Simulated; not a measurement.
**Sn (111): surface energy and levels**

The task, for Sn: cut the (111) surface, relax it and get its surface energy and levels.

Computed with an electronic-structure code (DFT PBEsol, scalar-relativistic, plane waves, PAW, unless a step's input says otherwise).

1 further run of the same task is left out (set aside as unsound or not needed).

## Step 1: The structure to begin with

Symmetry: Fd-3m, No. 227, cubic system. The conventional cell has a = 6.540 Å, b = 6.540 Å, c = 6.540 Å, α = 90.00°, β = 90.00°, γ = 90.00°. Sn (site symmetry -43m) is surrounded by 4 Sn at 2.83 Å.

Structure file:

```cif
data_structure
_symmetry_space_group_name_H-M 'P 1'
_symmetry_Int_Tables_number 1
_cell_length_a 4.6247
_cell_length_b 4.6247
_cell_length_c 4.6247
_cell_angle_alpha 60.000
_cell_angle_beta 60.000
_cell_angle_gamma 60.000
_cell_volume 69.94
loop_
_atom_site_label
_atom_site_type_symbol
_atom_site_fract_x
_atom_site_fract_y
_atom_site_fract_z
_atom_site_occupancy
Sn1 Sn 0.00000 0.00000 0.00000 1
Sn2 Sn 0.25000 0.25000 0.25000 1
```

This cell was relaxed beforehand with the same method: volume 34.97 Å³/atom, gap on the mesh none (metal).

## Step 2: Bulk reference on the slab's mesh

File input.yaml:

```yaml
crystal:
  lattice:
    - [4.624720296, 0.0, 0.0]
    - [-2.312360148, 4.0051252617, 0.0]
    - [2.312360148, 1.3350417539, 3.7760683094]
  atoms:
    - { symbol: Sn, position: [0.0, 0.0, 0.0] }
    - { symbol: Sn, position: [0.5, 0.75, 0.75] }
basis:
  ecutwfc: 420
kpoints:
  mp_grid: { grid: [9, 9, 9] }
hamiltonian:
  xc: pbesol
scf:
  occupations: { method: gaussian, width: 0.1 }
output:
  forces: true
  stress: true
  eigenvalues: true
  write_density: true
  write_potential: true
  elf: true
  volumetric_format: npy
```

Command:

```sh
$ dft run input.yaml --threads 1 --pin off --max-ram 2560MiB --backend cpu --events-out ev --progress --plain --runs-dir out
```

Log (excerpt; [...] marks lines left out):

```text
[...]
SCF converged after 6 iterations
Free energy (F): -11899.503152 eV
[...]
E sigma→0 (E₀):  -11899.502277 eV
Entropy (-TS):   -0.001749 eV (-0.875 meV/atom)
Fermi energy:    7.316543 eV
[...]
--- Forces (eV/Å), atoms counted from 1 ---
  atom   1  Sn    -0.00000000     0.00000000     0.00000000
  atom   2  Sn     0.00000000     0.00000000    -0.00000000
[...]
--- Stress (GPa, compression-positive) ---
        0.003795      -0.000000       0.000000
       -0.000000       0.003795      -0.000000
       -0.000000      -0.000000       0.003795
  P = ⅓ Tr σ = 0.0038 GPa (0.038 kbar)
--- Band table (eV; the first three rows and the last of 35) ---
  k-point 0: bands = ["-14.1968", "-14.1968", "-14.1968", "-14.1391", "-14.1391", "-13.8468", "-13.8468", "-13.8468", "-13.8399", "-13.8399", "-3.0924", "6.5301", "7.4695", "7.4695", "7.4695", "9.5294", "9.5294", "9.5294"]
[...]
```

It took 1.7 s on 1 thread of Intel Xeon 6975P-C (Granite Rapids), shared host; peak memory 0.4 GiB.

Bulk reference and slab share their plane, in-plane mesh and smearing. Its energy with the smearing taken to zero: -5949.7511 eV/atom.

## Step 3: Cutting the (111) slab

Miller indices refer to the conventional cell of the relaxed bulk, Fd-3m (No. 227): a = 6.540 Å, b = 6.540 Å, c = 6.540 Å, α = 90.00°, β = 90.00°, γ = 90.00°.

Cut from the relaxed bulk: a (111) slab, 12.3 Å thick as cut, with 15 Å of vacuum; its outer planes are Sn (top) and Sn (bottom).

The slab as cut. Its planes from the bottom up:

```tsv
plane	atoms per cell	height over the lowest (Å)
1	Sn	0.00
2	Sn	0.94
3	Sn	3.78
4	Sn	4.72
5	Sn	7.55
6	Sn	8.50
7	Sn	11.33
8	Sn	12.27
```

## Step 4: The slab as cut, atoms at the bulk's places

A dipole layer in the vacuum cancels the field that periodic copies would set up if the slab's two faces differ.

File input.yaml:

```yaml
crystal:
  lattice:
    - [4.624720296, 0.0, 0.0]
    - [-2.312360148, 4.0051252617, 0.0]
    - [0.0, 0.0, 27.2722220057]
  atoms:
    - { symbol: Sn, position: [0.0, 0.0, 0.2750050949] }
    - { symbol: Sn, position: [0.6666666667, 0.3333333333, 0.3096196957] }
    - { symbol: Sn, position: [0.6666666667, 0.3333333333, 0.413463498] }
    - { symbol: Sn, position: [0.3333333333, 0.6666666667, 0.4480780988] }
    - { symbol: Sn, position: [0.3333333333, 0.6666666667, 0.5519219012] }
    - { symbol: Sn, position: [0.0, 0.0, 0.586536502] }
    - { symbol: Sn, position: [0.0, 0.0, 0.6903803043] }
    - { symbol: Sn, position: [0.6666666667, 0.3333333333, 0.7249949051] }
basis:
  ecutwfc: 420
kpoints:
  mp_grid: { grid: [9, 9, 1] }
hamiltonian:
  xc: pbesol
scf:
  occupations: { method: gaussian, width: 0.1 }
output:
  forces: true
  stress: true
  eigenvalues: true
  write_density: true
  write_potential: true
  elf: true
  volumetric_format: npy
efield:
  axis: 3
  dipole_correction: true
```

Command:

```sh
$ dft run input.yaml --threads 1 --pin off --max-ram 2560MiB --backend cpu --events-out ev --progress --plain --runs-dir out
```

Log:

```text
Warning: RAYON_NUM_THREADS=1 ignored (pool sized by the plan → 1); use --threads N
Engine: dft, x86_64-unknown-linux-gnu
Pseudopotentials: kind: paw
Pseudopotential: Sn, paw, valence charge 14, recommended cutoff 420 eV (normal), Sn.paw
Functional definition: PBEsol
  exchange = pbesol_x
  correlation = pbesol_c
Crystal: 8 atoms, lattice volume = 505.152 Å³
Basis set: ecut = 420 eV, 9949 PW (Γ), exchange–correlation on 64×64×384 points (8 copies of the dense FFT grid, shifted against one another)
Bands: 68, of which v1, the nominal top of the filled ones, is band 56 counted from 1 (55 counted from 0)
Symmetry: 6 space group operations
k-points: 12 of 81 (time reversal used)
Non-local potential: Sn, projectors of the file, l = 0: 2, l = 1: 2, l = 2: 2, l = 3: 2
PAW form: soft (Blöchl's): semilocal exchange-correlation on the pseudo side does not see the compensation charge
PAW frozen core: Sn, regenerated for the run's functional, and the local potential with it (the file was generated under x = pbe(κ = 0.804, μ = 0.2195149727645171), c = pbe(β = 0.06672455060314922))
PAW one-centre angular grid: Sn, 590 points (default); XC on 64 Gauss nodes
Initial density: superposition of atomic densities (neutral atoms: chi_scale 0, normalization atom), corrected by the library's trained network
Initial wavefunctions: pseudopotential atomic-orbital guess
Functional: x = pbesol(κ = 0.804, μ = 0.12345679012345678), c = pbesol(β = 0.046)
SCF iter   1: F=—  HF=-47596.286091 eV  |F-HF|=—  |Δ(HF+E_count)|=         —  Δρ=2.63e-3  dr2=5.65e-2  ethr=1.77e-3  p=0.000 e·Å  D=6.34e-14 V/Å  ΔV_dip=-0.00 eV  dr2_dipole=1.55e-9  V_vac-E_F(+/−)=4.59/4.59 eV  ⟨swp⟩=7.4  Hψ=3278  notcnv=0  defer=5
efield: sawtooth ramp at fractional position 0.9500 (placed from the atoms, in the widest stretch of the axis that holds none; the zero of the levels goes with the place), width 0.1000; the density the first Hamiltonian is built on has a dipole p = 0.000 e·Å; the dipole correction subtracts the counter field D = 6.34e-14 V/Å, which shifts the + side's vacuum level by -0.00 eV against the − side's; the planar-averaged density in the ramp window peaks in size at 4.9e-5 e/Å³
preconditioner: auto → LDOS  [metal: Δε(μ)=0.008 eV  Ē_g=19.086 eV  σ=0.100 eV  W_gap=0.05  n_scr=96 (ndim 8)  ℏωp=17.5 eV  f_vac=0.434  D(μ)=10.03/eV (n_scr^D=70)  β→1.0]
SCF iter   2: F=—  HF=-47596.278198 eV  |F-HF|=—  |Δ(HF+E_count)|=   7.89e-3  Δρ=1.57e-3  dr2=1.90e-2  ethr=5.05e-5  p=0.000 e·Å  D=3.47e-6 V/Å  ΔV_dip=-0.00 eV  dr2_dipole=1.83e-6  V_vac-E_F(+/−)=4.52/4.52 eV  ⟨swp⟩=2.0  Hψ=1703  notcnv=0  defer=61
SCF iter   3: F=—  HF=-47596.274661 eV  |F-HF|=—  |Δ(HF+E_count)|=   3.54e-3  Δρ=6.18e-4  dr2=7.93e-3  ethr=1.70e-5  p=0.000 e·Å  D=3.37e-6 V/Å  ΔV_dip=-0.00 eV  dr2_dipole=3.17e-7  V_vac-E_F(+/−)=4.51/4.51 eV  ⟨swp⟩=2.0  Hψ=1430  notcnv=0  defer=61
SCF iter   4: F=—  HF=-47596.273580 eV  |F-HF|=—  |Δ(HF+E_count)|=   1.08e-3  Δρ=3.22e-4  dr2=2.28e-3  ethr=7.08e-6  p=0.000 e·Å  D=5.17e-6 V/Å  ΔV_dip=-0.00 eV  dr2_dipole=2.06e-8  V_vac-E_F(+/−)=4.48/4.48 eV  ⟨swp⟩=2.0  Hψ=1068  notcnv=0  defer=61
SCF iter   5: F=—  HF=-47596.273290 eV  |F-HF|=—  |Δ(HF+E_count)|=   2.90e-4  Δρ=1.95e-4  dr2=7.55e-4  ethr=2.04e-6  p=0.000 e·Å  D=3.66e-6 V/Å  ΔV_dip=-0.00 eV  dr2_dipole=4.30e-8  V_vac-E_F(+/−)=4.46/4.46 eV  ⟨swp⟩=2.5  Hψ=1333  notcnv=0  defer=61
SCF iter   6: F=—  HF=-47596.273184 eV  |F-HF|=—  |Δ(HF+E_count)|=   1.05e-4  Δρ=6.23e-5  dr2=1.74e-4  ethr=6.74e-7  p=0.000 e·Å  D=2.88e-6 V/Å  ΔV_dip=-0.00 eV  dr2_dipole=1.38e-8  V_vac-E_F(+/−)=4.45/4.45 eV  ⟨swp⟩=2.0  Hψ=1068  notcnv=0  defer=61
SCF iter   7: F=—  HF=-47596.273179 eV  |F-HF|=—  |Δ(HF+E_count)|=   5.09e-6  Δρ=2.21e-5  dr2=2.36e-5  ethr=1.56e-7  p=0.000 e·Å  D=1.52e-6 V/Å  ΔV_dip=-0.00 eV  dr2_dipole=1.03e-13  V_vac-E_F(+/−)=4.45/4.45 eV  ⟨swp⟩=2.0  Hψ=824  notcnv=0  defer=61
SCF iter   8: F=—  HF=-47596.273311 eV  |F-HF|=—  |Δ(HF+E_count)|=   1.32e-4  Δρ=1.28e-5  dr2=2.32e-6  ethr=2.10e-8  p=0.000 e·Å  D=7.83e-7 V/Å  ΔV_dip=-0.00 eV  dr2_dipole=3.37e-10  V_vac-E_F(+/−)=4.45/4.45 eV  ⟨swp⟩=2.0  Hψ=846  notcnv=0  defer=60
SCF iter   9: F=—  HF=-47596.273311 eV  |F-HF|=—  |Δ(HF+E_count)|=   3.07e-7  Δρ=5.32e-6  dr2=7.18e-7  ethr=2.07e-9  p=0.000 e·Å  D=3.12e-7 V/Å  ΔV_dip=-0.00 eV  dr2_dipole=1.11e-9  V_vac-E_F(+/−)=4.45/4.45 eV  ⟨swp⟩=2.0  Hψ=1429  notcnv=0  defer=60
SCF iter  10: F=-47596.273311 eV  HF=-47596.273311 eV  |F-HF|=3.09e-9  |Δ(HF+E_count)|=   7.30e-8  Δρ=1.94e-6  dr2=5.84e-8  ethr=8.93e-11  p=0.000 e·Å  D=1.01e-7 V/Å  ΔV_dip=-0.00 eV  dr2_dipole=8.61e-13  V_vac-E_F(+/−)=4.45/4.45 eV  ⟨swp⟩=19.2  Hψ=7178  notcnv=0
SCF 1 converged in 10 iterations: F = -47596.273311 eV  dr2 = 5.84e-8
WARN: The output density's exchange-correlation potential varies sharply where the density is thin. Do not read a vacuum level from v_tot or v_xc, or from such a field of the output density. On a cell that repeats whose density bears no net charge and no dipole along the vacuum's axis use v_es (v_loc + v_h of the components); under efield.dipole_correction with no amplitude use v_es + v_field, which holds any external_charges[].barrier, or the levels of the report's work_function block, which leave it out; under a non-zero efield.amplitude the vacuum is tilted and has no level; on a cell that repeats and bears such a dipole with no correction it is tilted too, and efield.dipole_correction with no amplitude gives each side of its ramp a level where efield: is served; in a cell that repeats whose density bears a net charge (total_charge, or a fill off its count) it is curved and has none; of a slab under crystal.periodic whose density bears no net charge use v_es, which has a level on each side, short of where the two are joined; of another it falls or rises all the way out and has none; of a slab beside external_charges read slab_vacuum_level instead, which it has where they leave it neutral. The grid or the basis barely resolves most such structure, and the values can differ between equally converged runs; as a rule a tighter scf.convergence.dr2_threshold does not remove it. Where the density itself ripples (under the LDA too) a higher basis.ecutwfc lessens it. The files hold the spikes' plane waves up to the density's cutoff. Files: v_tot_of_output_density and the like, and their columns of v_z.tsv (output.write_potential); v_xc_of_output_density and the like, and their columns of v_comp_z.tsv (output.write_potential_components). Measured: with its Gaussian average of σ = 0.25 Å subtracted twice, the exchange-correlation potential is over 0.1 eV at 63 of the grid points where the equally averaged density (valence and model cores) is under 1e-3 e/Å³, and 0.530 eV at the most among them, at an averaged density of 1.6e-8 e/Å³. The input density's (outcome.potential() and, of a run that writes arrays, v_tot and v_xc) is over 0.1 eV, so measured, at 15 points of its own thin density, 0.160 eV at the most. See output.write_potential in the manual, Limitations
SCF converged after 10 iterations
Free energy (F): -47596.273311 eV
Harris-Foulkes:  -47596.273311 eV  (|F-HF|=3.09e-9)
Internal energy: -47596.222428 eV  (E = F + TS)
E sigma→0 (E₀):  -47596.247870 eV
Entropy (-TS):   -0.050883 eV (-6.360 meV/atom)
Fermi energy:    1.972833 eV
Dipole field:    D = -0.000001 V/Å  (p = -0.000002 e·Å, saw-weighted, corrected)
Work function:   Φ+ = 4.4453 eV   Φ− = 4.4453 eV
Levels:          The Fermi level and band energies are counted from a zero that moves with the ramp; work functions are not
--- Per-component energies (eV) ---
  E_band       = -1608.687115
  E_kinetic    = 1497.494218
  E_local      = -67621.007856  (includes V_loc(G=0)·N_el)
  E_nonlocal   = -242.883083
  E_hartree    = 34187.129050
  E_xc         = -3029.134384
  E_vxc        = -769.502114  (∫ρ·V_xc dr)
  E_paw        = -32526.279155  (= ΣΔE_a)
  E_vpaw       = -2847.021888  (= ΣTr[D̂ρ^β])
  E_aug_tail   = -0.000003  (compensation charges beyond the density's cutoff)
  E_efield     = 0.000000  (sawtooth field / dipole correction)
  E_vefield    = 0.000000  (∫n·V_field dr)
  E_ewald      = 20136.180068
  E_core_change = 2.278718  (= ΣΔE_core)
  E_smearing   = -0.050883  (= −TS)
  E_closure    = 0.000000  (closes the sum)
  Σ components = -47596.273311   (vs F -47596.273311, Δ=0.00e0)
--- Forces (eV/Å), atoms counted from 1 ---
  atom   1  Sn     0.00000000     0.00000000     0.00743209
  atom   2  Sn    -0.00000000    -0.00000000    -0.16609623
  atom   3  Sn     0.00000000     0.00000000     0.11109830
  atom   4  Sn     0.00000000    -0.00000000    -0.02578429
  atom   5  Sn     0.00000000     0.00000000     0.02578354
  atom   6  Sn     0.00000000    -0.00000000    -0.11110190
  atom   7  Sn    -0.00000000     0.00000000     0.16609975
  atom   8  Sn     0.00000000    -0.00000000    -0.00743027
  max |Σ_I F_I| component: 9.80e-7 eV/Å
--- Stress (GPa, compression-positive) ---
       -0.036377       0.000000       0.000000
        0.000000      -0.036377      -0.000000
        0.000000      -0.000000       0.374849
  P = ⅓ Tr σ = 0.1007 GPa (1.007 kbar)
--- Band table (eV; the first three rows and the last of 12) ---
  k-point 0: bands = ["-19.5171", "-19.5171", "-19.5014", "-19.5014", "-19.4810", "-19.4393", "-19.4358", "-19.4205", "-19.4205", "-19.3920", "-19.3920", "-19.2665", "-19.2665", "-19.2658", "-19.2658", "-19.1921", "-19.1921", "-19.1822", "-19.1822", "-19.1673", "-19.1673", "-19.1560", "-19.1393", "-19.1393", "-19.1143", "-19.1143", "-19.0927", "-19.0927", "-19.0642", "-19.0638", "-19.0364", "-19.0362", "-18.9208", "-18.9208", "-18.9207", "-18.9207", "-18.8686", "-18.8686", "-18.8686", "-18.8686", "-8.2181", "-7.7965", "-7.2572", "-6.8719", "-3.5921", "-2.3697", "-0.8635", "0.6444", "1.1532", "1.1532", "1.4971", "1.4971", "1.9154", "1.9154", "2.0999", "2.1666", "2.1666", "2.3761", "2.6214", "2.9089", "2.9620", "4.5554", "4.5554", "5.0753", "5.0753", "5.3393", "5.4081", "5.4081"]
  k-point 1: bands = ["-19.5278", "-19.5207", "-19.5052", "-19.5040", "-19.4824", "-19.4396", "-19.4276", "-19.4131", "-19.4090", "-19.3834", "-19.3813", "-19.2704", "-19.2688", "-19.2668", "-19.2653", "-19.2085", "-19.2044", "-19.1853", "-19.1810", "-19.1620", "-19.1603", "-19.1584", "-19.1397", "-19.1393", "-19.1151", "-19.1076", "-19.0923", "-19.0866", "-19.0650", "-19.0615", "-19.0308", "-19.0302", "-18.9329", "-18.9329", "-18.9306", "-18.9306", "-18.8640", "-18.8640", "-18.8594", "-18.8594", "-8.1143", "-7.6931", "-7.1527", "-6.7644", "-3.6239", "-2.4507", "-1.0913", "-0.0624", "0.2118", "0.6209", "0.9209", "1.1262", "1.2846", "1.7181", "1.9269", "1.9793", "2.6695", "3.0249", "3.2703", "3.4977", "3.6486", "4.3937", "4.7994", "4.9351", "5.1768", "5.3562", "5.3813", "5.6302"]
  k-point 2: bands = ["-19.5417", "-19.5270", "-19.5132", "-19.5065", "-19.4923", "-19.4404", "-19.4126", "-19.3956", "-19.3869", "-19.3645", "-19.3501", "-19.2781", "-19.2741", "-19.2708", "-19.2617", "-19.2383", "-19.2267", "-19.1948", "-19.1893", "-19.1696", "-19.1541", "-19.1435", "-19.1395", "-19.1300", "-19.1185", "-19.0930", "-19.0915", "-19.0761", "-19.0726", "-19.0622", "-19.0138", "-19.0127", "-18.9558", "-18.9558", "-18.9449", "-18.9448", "-18.8616", "-18.8616", "-18.8444", "-18.8444", "-7.8096", "-7.3907", "-6.8476", "-6.4483", "-3.8225", "-2.8434", "-1.9091", "-1.3595", "-0.6904", "-0.1149", "0.4786", "0.6591", "0.8592", "1.3061", "1.5771", "1.7318", "2.3554", "3.3548", "3.5338", "3.6392", "3.8360", "4.5621", "5.3123", "5.3847", "5.7942", "5.9626", "6.0349", "6.1755"]
  k-point 11: bands = ["-19.5523", "-19.5523", "-19.5473", "-19.5063", "-19.5063", "-19.4114", "-19.3361", "-19.3361", "-19.3181", "-19.3161", "-19.3080", "-19.3080", "-19.2928", "-19.2901", "-19.2805", "-19.2805", "-19.2627", "-19.2288", "-19.2288", "-19.2002", "-19.2002", "-19.1249", "-19.1249", "-19.1039", "-19.0815", "-19.0741", "-19.0741", "-19.0558", "-19.0418", "-19.0418", "-19.0168", "-19.0165", "-19.0061", "-19.0060", "-18.9337", "-18.9337", "-18.9183", "-18.9183", "-18.7956", "-18.7956", "-6.0856", "-5.9954", "-5.9954", "-4.8588", "-4.8588", "-4.5043", "-4.3906", "-4.3906", "-1.1273", "-1.1273", "-0.9360", "-0.7746", "0.1726", "0.1726", "0.1925", "1.8818", "1.8818", "3.8366", "4.0778", "4.0778", "5.4577", "5.8088", "5.8088", "6.4825", "6.7523", "6.7523", "6.7929", "7.1292"]
```

Run time: 28 s. Hardware: 1 thread of Intel Xeon 6975P-C (Granite Rapids), shared host; peak memory 0.78 GiB.

Read from this run: work function 4.45 eV.

Plane-averaged electrostatic potential energy of an electron across the slab, counted from the Fermi level:

z (Å), V (eV) and a bar:
```
     1.70       4.45 ##############################
     2.27       4.45 ##############################
     2.56       4.45 ##############################
     3.12       4.45 ##############################
     3.69       4.44 ##############################
     4.26       4.44 ##############################
     4.55       4.43 ##############################
     5.11       4.37 ##############################
     5.68       4.12 #############################
     5.97       3.78 ############################
     6.53       1.67 #####################
     7.10      -0.83 ############
     7.67      -2.82 #####
     7.95      -4.43 
     8.52      -1.09 ###########
     9.09      -0.52 #############
     9.37       1.30 ###################
     9.94       2.84 #########################
    10.51      -0.04 ###############
    11.08      -1.00 ############
    11.36      -2.32 #######
    11.93      -3.96 ##
    12.50      -1.04 ###########
    12.78      -1.03 ###########
    13.35       2.23 #######################
    13.92       2.23 #######################
    14.49      -1.03 ###########
    14.77      -1.04 ###########
    15.34      -3.96 ##
    15.91      -2.32 #######
    16.19      -1.00 ############
    16.76      -0.04 ###############
    17.33       2.84 #########################
    17.90       1.30 ###################
    18.18      -0.52 #############
    18.75      -1.09 ###########
    19.32      -4.43 
    19.60      -2.82 #####
    20.17      -0.83 ############
    20.74       1.67 #####################
    21.31       3.78 ############################
    21.59       4.12 #############################
    22.16       4.37 ##############################
    22.73       4.43 ##############################
    23.01       4.44 ##############################
    23.58       4.44 ##############################
    24.15       4.45 ##############################
    24.72       4.45 ##############################
    25.00       4.45 ##############################
    25.57       4.45 ##############################
```

Density in a lattice plane of the grid's cell (edges 4.62 and 27.27 Å, at 0.333 of the third edge), which holds Sn.

Ten even steps from ' ' (0.00 e/Å³) to '@' (11.77 e/Å³):
```
            
            
            
            
        ::  
        ..  
            
            
            
            
            
        ##  
            
        @@  
            
            
            
            
            
            
```
Columns run along the first of these edges and rows up along the second, over one cell in 6 and 20 even steps from the bottom left corner. Atoms in the plane (fractional): Sn at (0.67, 0.31), Sn at (0.67, 0.41), Sn at (0.67, 0.72).

ELF in the same plane.

Values, 12 rows by 6 columns:
```
0.00 0.00 0.00 0.00 0.00 0.00
0.01 0.00 0.01 0.15 0.26 0.15
0.42 0.12 0.42 0.39 0.23 0.39
0.37 0.37 0.37 0.30 0.25 0.30
0.52 0.58 0.52 0.13 0.02 0.13
0.16 0.27 0.16 0.04 0.03 0.04
0.52 0.36 0.52 0.27 0.00 0.28
0.37 0.14 0.37 0.33 0.17 0.33
0.42 0.49 0.42 0.29 0.28 0.29
0.01 0.03 0.01 0.00 0.00 0.00
0.00 0.00 0.00 0.00 0.00 0.00
0.00 0.00 0.00 0.00 0.00 0.00
```
Columns run along the first of these edges and rows up along the second, over one cell in 6 and 12 even steps from the bottom left corner. Atoms in the plane (fractional): Sn at (0.67, 0.31), Sn at (0.67, 0.41), Sn at (0.67, 0.72).

Both are smooth fields of the valence electrons: close to the nuclei they are not physical.

The highest ELF values outside the cores: 0.73 outside the outer layer, 1.9 Å from Sn; 0.64 on the Sn–Sn line, 1.4 Å from Sn.

(Continued in part 2 of 2.)
